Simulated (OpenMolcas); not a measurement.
# V²⁺ among point charges: CASSCF levels and susceptibility

How does a field of 3 point charges split the states of V²⁺, and what χT follows?

Method: state-averaged CASSCF, spin-orbit coupling by RASSI with atomic mean-field integrals. Code: OpenMolcas 26.06.

1 further run of the same task is left out (it didn't finish).

**1. Starting point**

* Species: V²⁺ (vanadium, Z = 23, 21 electrons)
* Basis: ANO-RCC-VDZP [5s4p2d1f], 34 functions
* Scalar Hamiltonian: DKH2, point nucleus
* Inactive shells: 1s 2s 2p 3s 3p
* Active space: 3 electrons in 5 orbitals (3d)
* Some configurations of this space: 3d3
* Orbitals: optimised for each spin and parity, averaged over all roots

The outer shells:

3d3
```
3d [↑ ][↑ ][↑ ][  ][  ]
```

The ion sits among 3 point charges of -3 e arranged as a planar triangle (D3h), 1.87 Å from the ion. The active orbitals were held to one l.

Each step is its own input file, run in one work folder so that later steps find the files of earlier ones. Labels, J, g values, rates, χT and fits are worked out afterwards by a script from the matrices that RASSI stores.

**2. Basis and integrals**

Input file a.inp:

```
&GATEWAY
Coord
1

V 0.0 0.0 0.0
Basis=ANO-RCC-VDZP
Group=NoSym
NoMove
AngMom=0.0 0.0 0.0
AMFI
XField
3 Angstrom 0
1.870000 0.000000 0.000000 -3.000000
-0.935000 1.619468 0.000000 -3.000000
-0.935000 -1.619468 0.000000 -3.000000
&SEWARD
```

Run with:

```bash
$ OMP_NUM_THREADS=1 MOLCAS_MEM=1689 MOLCAS_PROJECT=a pymolcas a.inp > a.log
```

Standard output:

```text
Basis set label: V.ANO-RCC...5S4P2D1F.

      Electronic valence basis set:
      ------------------
      Associated Effective Charge  23.000000 au
      Associated Actual Charge     23.000000 au
      Nuclear Model: Point charge

      Shell  nPrim  nBasis  Cartesian Spherical Contaminant
         s      21       5        X
         p      15       4        X
         d      10       2                 X
         f       6       1                 X
                  Relativistic Douglas-Kroll-Hess integrals:
                    - DKH order of Hamiltonian: 2
                    - DKH order of Properties : 0
                  Atomic mean-field integrals
```

**3. Reference wave functions, quartets, 10 roots**

Input file a.inp:

```
&RASSCF
FileOrb=start.orb
Symmetry=1
Spin=4
nActEl=3 0 0
Inactive=9
Ras2=5
CIRoot=10 10 1
SDav=10
CIMx=300
Iter=120 100
PrWF=0.3
OrbListing=Nothing
MaxOrb=0
SupSym
1
10 10 11 12 13 14 23 24 25 26 27
>>> COPY $Project.JobIph JOB001
```

Run with:

```bash
$ OMP_NUM_THREADS=1 MOLCAS_MEM=1689 MOLCAS_PROJECT=a pymolcas a.inp > a.log
```

start.orb holds the contracted functions of the basis, ordered by shell, or the orbitals of the step before.

Standard output:

```text
Wave function specifications:
      -----------------------------

      Number of closed shell electrons          18
      Number of electrons in active shells       3
      Max number of holes in RAS1 space          0
      Max nr of electrons in RAS3 space          0
      Number of inactive orbitals                9
      Number of active orbitals                  5
      Number of secondary orbitals              20
      Spin quantum number                      1.5
      State symmetry                             1
Orbital specifications:
      -----------------------

      Symmetry species                           1
                                                 a
      Frozen orbitals                            0
      Inactive orbitals                          9
      Active orbitals                            5
      RAS1 orbitals                              0
      RAS2 orbitals                              5
      RAS3 orbitals                              0
      Secondary orbitals                        20
      Deleted orbitals                           0
      Number of basis functions                 34
      Number of CSFs                            10
      Number of root(s) required                10
      Iter CI   SX   CI       RASSCF       Energy    max ROT     max BLB   max BLB  Level Ln srch  Step   QN
          iter iter root      energy       change     param      element    value   shift minimum  type update
 Nr of preliminary CI iterations:   1
        1   1    7    0  -952.47631186    0.00E+00  -1.91E-01*   7  20 1 -1.57E-01*  0.05   0.00    SX    NO
        2   1    7    0  -952.51496153   -3.86E-02* -9.67E-02    9  22 1  1.15E-01*  0.15   0.00    SX    NO
        3   1    7    0  -952.52095040   -5.99E-03*  5.54E-02    7  20 1 -6.25E-02*  0.06   0.00    SX    NO
        4   1    6    0  -952.52275044   -1.80E-03* -4.05E-02    9  22 1  4.46E-02*  0.11   0.00    SX    NO
        5   1    6    0  -952.52377925   -1.03E-03* -1.56E-02    7  20 1 -3.09E-02*  0.07   0.59    LS   YES
        6   1    5    0  -952.52476390   -9.85E-04*  1.17E-03    7  20 1 -2.32E-03*  0.09   1.07    QN   YES
        7   1    4    0  -952.52476800   -4.11E-06*  4.34E-05    7  20 1 -1.16E-04*  0.09   1.02    QN   YES
        8   1    4    0  -952.52476802   -1.42E-08*  1.29E-05    9  22 1  2.56E-05   0.09   1.22    QN   YES
        9   1    2    0  -952.52476802   -6.05E-10  -4.52E-07    9  22 1  1.02E-06   0.09   1.01    QN   YES
      Convergence after  9 iterations
       10   1    2    0  -952.52476802    7.96E-13  -4.52E-07    9  22 1  1.08E-07   0.09   1.01    QN   YES
      Natural orbitals and occupation numbers for root  1
      sym 1:   0.019265   0.980735   1.000000   0.980735   0.019265
      Natural orbitals and occupation numbers for root  2
      sym 1:   0.500001   0.500001   1.000000   0.499999   0.499999
      Natural orbitals and occupation numbers for root  3
      sym 1:   0.500001   0.499999   1.000000   0.500001   0.499999
::    RASSCF root number  1 Total energy:   -952.61839117
::    RASSCF root number  2 Total energy:   -952.56721070
::    RASSCF root number  3 Total energy:   -952.56721070
::    RASSCF root number  4 Total energy:   -952.56701358
::    RASSCF root number  5 Total energy:   -952.56701355
::    RASSCF root number  6 Total energy:   -952.54905000
::    RASSCF root number  7 Total energy:   -952.54904999
::    RASSCF root number  8 Total energy:   -952.43702611
::    RASSCF root number  9 Total energy:   -952.41285720
::    RASSCF root number 10 Total energy:   -952.41285719
```

**4. CASSCF: doublets, 40 roots**

Input file a.inp:

```
&RASSCF
FileOrb=start.orb
Symmetry=1
Spin=2
nActEl=3 0 0
Inactive=9
Ras2=5
CIRoot=40 40 1
SDav=40
CIMx=300
Iter=120 100
PrWF=0.3
OrbListing=Nothing
MaxOrb=0
SupSym
1
10 10 11 12 13 14 23 24 25 26 27
>>> COPY $Project.JobIph JOB002
```

Run with:

```bash
$ OMP_NUM_THREADS=1 MOLCAS_MEM=1689 MOLCAS_PROJECT=a pymolcas a.inp > a.log
```

Standard output:

```text
Wave function specifications:
      -----------------------------

      Number of closed shell electrons          18
      Number of electrons in active shells       3
      Max number of holes in RAS1 space          0
      Max nr of electrons in RAS3 space          0
      Number of inactive orbitals                9
      Number of active orbitals                  5
      Number of secondary orbitals              20
      Spin quantum number                      0.5
      State symmetry                             1
Orbital specifications:
      -----------------------

      Symmetry species                           1
                                                 a
      Frozen orbitals                            0
      Inactive orbitals                          9
      Active orbitals                            5
      RAS1 orbitals                              0
      RAS2 orbitals                              5
      RAS3 orbitals                              0
      Secondary orbitals                        20
      Deleted orbitals                           0
      Number of basis functions                 34
      Number of CSFs                            40
      Number of root(s) required                40
      Iter CI   SX   CI       RASSCF       Energy    max ROT     max BLB   max BLB  Level Ln srch  Step   QN
          iter iter root      energy       change     param      element    value   shift minimum  type update
 Nr of preliminary CI iterations:   1
        1   1    4    0  -952.43262590    0.00E+00  -3.44E-02   10  23 1 -1.18E-02*  0.05   0.00    SX    NO
        2   1    6    0  -952.43334337   -7.17E-04* -2.14E-02    7  22 1 -2.42E-02*  0.03   0.00    SX    NO
        3   1    6    0  -952.43346615   -1.23E-04*  1.98E-02    7  22 1  1.69E-02*  0.05   0.00    SX    NO
        4   1    6    0  -952.43355713   -9.10E-05* -1.71E-02    7  22 1 -1.55E-02*  0.03   0.00    SX    NO
        5   1    6    0  -952.43361955   -6.24E-05* -7.76E-03    7  22 1  1.35E-02*  0.04   0.53    LS   YES
        6   1    5    0  -952.43383876   -2.19E-04*  2.83E-04    9  20 1  3.53E-04*  0.04   1.03    QN   YES
        7   1    3    0  -952.43383899   -2.31E-07* -4.80E-06    7  22 1 -1.91E-05   0.04   1.00    QN   YES
        8   1    3    0  -952.43383899   -3.02E-10  -1.06E-06    7  22 1 -3.77E-06   0.04   1.23    QN   YES
      Convergence after  8 iterations
        9   1    3    0  -952.43383899   -1.31E-11  -1.06E-06    7  19 1  1.01E-07   0.04   1.23    QN   YES
      Natural orbitals and occupation numbers for root  1
      sym 1:   0.022483   0.986708   0.022089   1.867466   0.101254
      Natural orbitals and occupation numbers for root  2
      sym 1:   0.022483   1.867466   0.101254   0.986708   0.022089
      Natural orbitals and occupation numbers for root  3
      sym 1:   0.023123   0.990912   0.023123   0.990912   0.971931
::    RASSCF root number  1 Total energy:   -952.57010558
::    RASSCF root number  2 Total energy:   -952.57010558
::    RASSCF root number  3 Total energy:   -952.56447509
::    RASSCF root number  4 Total energy:   -952.55666853
::    RASSCF root number  5 Total energy:   -952.55666853
::    RASSCF root number  6 Total energy:   -952.54277601
::    RASSCF root number  7 Total energy:   -952.53953787
::    RASSCF root number  8 Total energy:   -952.53953786
::    RASSCF root number  9 Total energy:   -952.50166891
::    RASSCF root number 10 Total energy:   -952.50166891
::    RASSCF root number 11 Total energy:   -952.49924293
::    RASSCF root number 12 Total energy:   -952.49924293
::    RASSCF root number 13 Total energy:   -952.49632509
::    RASSCF root number 14 Total energy:   -952.49632509
::    RASSCF root number 15 Total energy:   -952.49274763
::    RASSCF root number 16 Total energy:   -952.49274763
::    RASSCF root number 17 Total energy:   -952.47929093
::    RASSCF root number 18 Total energy:   -952.47929092
::    RASSCF root number 19 Total energy:   -952.47658531
::    RASSCF root number 20 Total energy:   -952.46599676
::    RASSCF root number 21 Total energy:   -952.46599676
::    RASSCF root number 22 Total energy:   -952.45339013
::    RASSCF root number 23 Total energy:   -952.45339013
::    RASSCF root number 24 Total energy:   -952.45120568
::    RASSCF root number 25 Total energy:   -952.42136760
::    RASSCF root number 26 Total energy:   -952.42136758
::    RASSCF root number 27 Total energy:   -952.37308937
::    RASSCF root number 28 Total energy:   -952.37308937
::    RASSCF root number 29 Total energy:   -952.37053873
::    RASSCF root number 30 Total energy:   -952.37053873
```

[end of part 1 of 2]

The OpenMolcas run behind this took 9.2 s on one thread (processor not recorded).
